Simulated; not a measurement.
**Ta: stress in a strained cell**

Aim: deform Ta (equal xy, yz and zx engineering shear strains of +2 %) and compute stress, forces and field gradients with LAPW, PAW and all-electron datasets made for the crystal.

Program: an electronic-structure code. Level of theory: DFT PBEsol, scalar-relativistic. These are calculated values, not measurements.

### Step 1. The system as given

Symmetry: Fm-3m, No. 225, cubic system. Conventional cell: a = 4.220 Å, b = 4.220 Å, c = 4.220 Å, α = 90.00°, β = 90.00°, γ = 90.00°. Ta (site symmetry m-3m) is surrounded by 12 Ta at 2.98 Å.

Structure file:

```
CELL_PARAMETERS angstrom
0.00000 2.11000 2.11000
2.11000 0.00000 2.11000
2.11000 2.11000 0.00000
ATOMIC_POSITIONS crystal
Ta 0.00000 0.00000 0.00000
```

### Step 2. After the deformation

Space group Fm-3m before, R-3m after.

### Step 3. LAPW, all electrons

The input, input.yaml:

```yaml
crystal:
  lattice:
    - [0.0422, 2.1311, 2.1311]
    - [2.1311, 0.0422, 2.1311]
    - [2.1311, 2.1311, 0.0422]
  atoms:
    - { symbol: Ta, position: [0.0, 0.0, 0.0] }
kpoints:
  mp_grid: { grid: [17, 17, 17] }
  band_path:
    path:
      - [0.0, 0.0, 0.0]
      - [0.5, 0.5, 0.5]
      - [0.2451701269, 0.5, 0.7548298731]
      - [-0.2451701269, 0.2451701269, 0.5]
      - [0.0, 0.0, 0.5]
      - [0.0, 0.0, 0.0]
      - [-0.3725850634, 0.0, 0.3725850634]
      - [0.0, 0.3725850634, 0.6274149366]
      - [0.0, 0.5, 0.5]
    npoints: 5
scf:
  occupations: { method: fermi_dirac, width: 0.05 }
hamiltonian:
  xc: pbesol
  pseudopotentials: { kind: all_electron, lapw: { basis_error: 0.001 } }
output:
  forces: true
  stress: true
  eigenvalues: true
```

The run is started by

```bash
dft run input.yaml --threads 1 --pin off --max-ram 3072MiB --backend cpu --events-out ev --progress --plain --runs-dir out
```

Output (excerpt; [...] marks lines left out):

```text
LAPW: plane waves up to 7.943 Å⁻¹, error target 1.0e-3 eV per atom; small_component_spin mean_spin; Ta in spheres of 1.477 Å, 37 of its electrons in bands, Dirac shells []
[...]
Pseudopotentials: kind: all_electron
Pseudopotential: Ta, LAPW, valence charge 37, Koelling and Harmon's equation, gaussian nucleus
Functional definition: PBEsol
[...]
Crystal: 1 atoms, lattice volume = 18.782 Å³
Basis set: ecut = 240.36686880401217 eV, 169 PW (Γ), FFT grids on a1−a3, a2−a3, a3, exchange–correlation at level 2
Bands: 23, of which v1, the nominal top of the filled ones, is band 19 counted from 1 (18 counted from 0)
Symmetry: 12 space group operations
Space group: R-3m (ITA 166), of the structure as read, at distance tolerance 2.7e-5 Å
k-points: 489 of 4913
[...]
SCF iter   1: F=—  HF=-424443.281994 eV  |F-HF|=—  |Δ(HF+E_count)|=         —  Δρ=2.80e-2  dr2=9.01e-2  ethr=2.42e-4  ⟨swp⟩=3.0  Hψ=71043  notcnv=0
[...]
the basis was enlarged: its passes take 255.8 KiB over the memory plan, 1 of 1 planned eigensolver slots
[...]
SCF iter   8: F=-424443.103369 eV  HF=-424443.103369 eV  |F-HF|=4.48e-8  |Δ(HF+E_count)|=   3.89e-7  Δρ=2.17e-5  dr2=8.85e-8  ethr=4.68e-9  ⟨swp⟩=2.0  Hψ=33135  notcnv=0
[...]
NSCF: frozen V_eff on 41 k-points
SCF converged after 8 iterations
Free energy (F): -424443.103369 eV
[...]
E sigma→0 (E₀):  -424443.098350 eV
Entropy (-TS):   -0.010038 eV (-10.038 meV/atom)
Fermi energy:    23.877332 eV
[...]
--- Forces (eV/Å), atoms counted from 1 ---
  atom   1  Ta    -0.00000000     0.00000000     0.00000000
[...]
--- Stress (GPa, compression-positive) ---
       -6.005438      -0.690212      -0.690212
       -0.690212      -6.005438      -0.690212
       -0.690212      -0.690212      -6.005438
  P = ⅓ Tr σ = -6.0054 GPa (-60.054 kbar)
--- Band table (eV; the first three rows and the last of 489) ---
  k-point 0: bands = ["-192.3712", "-192.3712", "-192.3514", "-192.3514", "-192.3494", "-43.6606", "-9.7066", "-9.6360", "-9.6360", "4.5499", "4.5501", "4.5501", "4.5531", "4.6095", "4.6095", "4.6183", "15.7611", "23.9798", "24.4758", "24.4758", "27.3231", "27.3231", "36.0316"]
[...]
```

Wall time 52 s (1 thread of Arm Neoverse V1, shared host); peak memory 0.68 GiB.

Result: pressure -6.01 GPa; no gap.

### Step 4. Frozen-core PAW

The input, input.yaml:

```yaml
crystal:
  lattice:
    - [0.0422, 2.1311, 2.1311]
    - [2.1311, 0.0422, 2.1311]
    - [2.1311, 2.1311, 0.0422]
  atoms:
    - { symbol: Ta, position: [0.0, 0.0, 0.0] }
kpoints:
  mp_grid: { grid: [17, 17, 17] }
scf:
  occupations: { method: fermi_dirac, width: 0.05 }
hamiltonian:
  xc: pbesol
  pseudopotentials: { kind: paw }
output:
  forces: true
  stress: true
  eigenvalues: true
  efg: { contact_densities: true }
```

The run is started by

```bash
dft run input.yaml --threads 1 --pin off --max-ram 3072MiB --backend cpu --events-out ev --progress --plain --runs-dir out
```

Output (excerpt; [...] marks lines left out):

```text
Ta: output.efg is read without spin–orbit coupling, which moves field gradients at and beside such atoms by some per cent and up to a factor of two; PAW files take it under magnetization.noncollinear and magnetization.spin_orbit
[...]
Pseudopotentials: kind: paw
Pseudopotential: Ta, paw, valence charge 13, recommended cutoff 420 eV (normal)
[... 1 set-up line as earlier in the session ...]
[...]
Crystal: 1 atoms, lattice volume = 18.782 Å³
Basis set: ecut = 420 eV, 345 PW (Γ), exchange–correlation on 48×48×48 points (8 copies of the dense FFT grid, shifted against one another)
Bands: 11, of which v1, the nominal top of the filled ones, is band 7 counted from 1 (6 counted from 0)
[... 2 set-up lines as earlier in the session ...]
k-points: 489 of 4913
[...]
SCF converged after 6 iterations
Free energy (F): -9806.225557 eV
[...]
E sigma→0 (E₀):  -9806.220544 eV
Entropy (-TS):   -0.010025 eV (-10.025 meV/atom)
Fermi energy:    17.964350 eV
[...]
--- Forces (eV/Å), atoms counted from 1 ---
  atom   1  Ta    -0.00000000     0.00000000    -0.00000000
[...]
--- Stress (GPa, compression-positive) ---
       -6.010335      -0.709478      -0.709478
       -0.709478      -6.010335      -0.709478
       -0.709478      -0.709478      -6.010335
  P = ⅓ Tr σ = -6.0103 GPa (-60.103 kbar)
--- PAW observables at the nuclei: V_zz in 10²¹ V/m², potentials from the cell's mean, atoms counted from 1 ---
  atom   1  Ta V_zz =    -0.204923   η = 0.0000   by run symmetry: allowed
            electrostatic potential = -14500.343554 V   contact ρ = 8144262.774561 e/Å³
--- Band table (eV; the first three rows and the last of 489) ---
  k-point 0: bands = ["-49.5653", "-15.6102", "-15.5393", "-15.5393", "9.8500", "18.0698", "18.5662", "18.5662", "21.4143", "21.4143", "30.1440"]
[...]
```

Wall time 7.1 s (1 thread of Arm Neoverse V1, shared host); peak memory 0.41 GiB.

This run gives: pressure -6.01 GPa; no gap; Vzz Ta -0.20 (η = 0.00) (10²¹ V/m²).

### Step 5. Datasets made for this crystal

Changes to input.yaml since step 4:

```diff
@@ -13,3 +13,3 @@
   xc: pbesol
-  pseudopotentials: { kind: paw }
+  pseudopotentials: { kind: all_electron, datasets: crystal }
 output:
```

The run is started by

```bash
dft run input.yaml --threads 1 --pin off --max-ram 3072MiB --backend cpu --events-out ev --progress --plain --runs-dir out
```

Output (excerpt; [...] marks lines left out):

```text
[...]
Ta: output.efg is read without spin–orbit coupling, which moves field gradients at and beside such atoms by some per cent and up to a factor of two; PAW files take it under magnetization.noncollinear and magnetization.spin_orbit
[...]
[... 1 set-up line as earlier in the session ...]
Pseudopotential: Ta, paw, valence charge 27, recommended cutoff 240 eV (normal), Koelling and Harmon's equation, gaussian nucleus
[... 1 set-up line as earlier in the session ...]
[...]
Crystal: 1 atoms, lattice volume = 18.782 Å³
Basis set: ecut = 240 eV, 169 PW (Γ), exchange–correlation on 32×32×32 points (8 copies of the dense FFT grid, shifted against one another)
Bands: 11, of which v1, the nominal top of the filled ones, is band 7 counted from 1 (6 counted from 0)
[... 2 set-up lines as earlier in the session ...]
k-points: 489 of 4913
[...]
Fermi energy:    23.877253 eV
[...]
  The terms above E_closure are by the made datasets' own strengths, without shells solved beside the bands.
--- Forces (eV/Å), atoms counted from 1 ---
  atom   1  Ta    -0.00000000     0.00000000     0.00000000
[...]
--- Stress (GPa, compression-positive) ---
       -6.007182      -0.689007      -0.689007
       -0.689007      -6.007182      -0.689007
       -0.689007      -0.689007      -6.007182
  P = ⅓ Tr σ = -6.0072 GPa (-60.072 kbar)
  It holds what live shells' own plane waves past their cutoff add
--- PAW observables at the nuclei: V_zz in 10²¹ V/m², potentials from the cell's mean, atoms counted from 1 ---
  atom   1  Ta V_zz =    -0.107725   η = 0.0000   by run symmetry: allowed
            electrostatic potential = -14497.552759 V   contact ρ = 8140283.912464 e/Å³
--- Band table (eV; the first three rows and the last of 489) ---
  k-point 0: bands = ["-43.6609", "-9.7067", "-9.6363", "-9.6363", "15.7611", "23.9797", "24.4756", "24.4756", "27.3231"]
[...]
```

It took 44 s on 1 thread of Arm Neoverse V1, shared host; peak memory 0.94 GiB.

Result: pressure -6.01 GPa; no gap; Vzz Ta -0.11 (η = 0.00) (10²¹ V/m²).

### Step 6. Side by side

Stress (GPa, compression positive):

| method | xx | yy | zz | yz | xz | xy |
| --- | --- | --- | --- | --- | --- | --- |
| LAPW | -6.01 | -6.01 | -6.01 | -0.69 | -0.69 | -0.69 |
| PAW | -6.01 | -6.01 | -6.01 | -0.71 | -0.71 | -0.71 |
| crystal datasets | -6.01 | -6.01 | -6.01 | -0.69 | -0.69 | -0.69 |

| method | pressure (GPa) | Vzz Ta (10²¹ V/m²) | SCF cycles, all passes |
| --- | --- | --- | --- |
| LAPW | -6.01 | – | 8 |
| PAW | -6.01 | -0.20 | 6 |
| crystal datasets | -6.01 | -0.11 | 8 |

### Step 7. Outcome

| quantity | value |
| --- | --- |
| pressure | LAPW -6.01, PAW -6.01, crystal datasets -6.01 GPa |
| largest shear or deviatoric stress (LAPW) | 0.69 GPa |

In words: The largest part of the stress beyond the pressure is 0.69 GPa in size. No run of the undeformed cell stands beside it, so the pressure holds what the given cell had before the change. PAW: stress within 0.02 GPa of LAPW. Crystal datasets: stress within 0.01 GPa of LAPW. Spin-orbit coupling is left out, though the cell holds Ta; in elements this heavy it can shift bands and gaps by tenths of an eV.
